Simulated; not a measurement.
CdHgSe2 under changes of volume

One of the cells (29.328 Å³/atom); the others are scaled copies at fixed shape and fractional positions:

```xyz
4
Lattice="4.3642 0.0000 0.0000 0.0000 4.3642 0.0000 0.0000 0.0000 6.1592" Properties=species:S:1:pos:R:3 pbc="T T T"
Hg    0.0000    0.0000    0.0000
Cd    2.1821    2.1821    3.0796
Se    2.1821    0.0000    4.6009
Se    0.0000    2.1821    1.5583
```

The cell comes from a database or a generator and needn't be the stable form of this composition.

- Program: an electronic-structure code
- Functional: LDA
- Potentials or basis: built-in PAW
- Cutoff: 420 eV (not typed: the program's choice for these potentials)
- k mesh: 6 × 6 × 5
- Occupations: fermi-dirac, width 0.05 eV
- Spin: no spin polarisation

```tsv
volume (Å³/atom)	energy over the lowest point (meV/atom)	pressure (GPa)	largest force (eV/Å)
27.568	0.00	-0.2	0.005
28.155	2.71	-1.3	0.000
28.741	9.35	-2.3	0.004
29.328	?	?	?
29.915	32.59	-4.0	0.010
30.501	48.41	-4.7	0.011
31.088	66.61	-5.3	0.012
```

What does the run at 29.328 Å³/atom give?

Energy over the lowest point 19.44 meV/atom; pressure -3.2 GPa; largest force 0.007 eV/Å.

Worked out: A Birch-Murnaghan fit of order 3 (a polynomial in V^(-2/3)) to the other rows has its minimum at 27.49 Å³/atom, just outside them, with B0 = V·E''(V) = 58 GPa and B' = 4.9 at fixed shape and positions, which overstates the stiffness. It gives 19.44 meV/atom at 29.328 Å³/atom, against the run's 19.44, and -dE/dV = -3.2 GPa, against -3.2.

Energies are extrapolated to zero smearing.

Caveats: the PAW data sets come from PBE, with cores solved anew for the run's functional, which leaves a small shift of forces and pressure.

Timing: 7 timed runs behind this (LDA single point; inputs of 4 atoms) needed 7.5 to 12 s of wall time each (median 7.6 s), on 2 threads of Arm Neoverse V1. Launch command: `dft run input.yaml --threads 2 --pin off --max-ram 5632MiB --backend cpu --events-out ev --progress --plain --runs-dir out`. The hosts were shared, and the program was a development build.
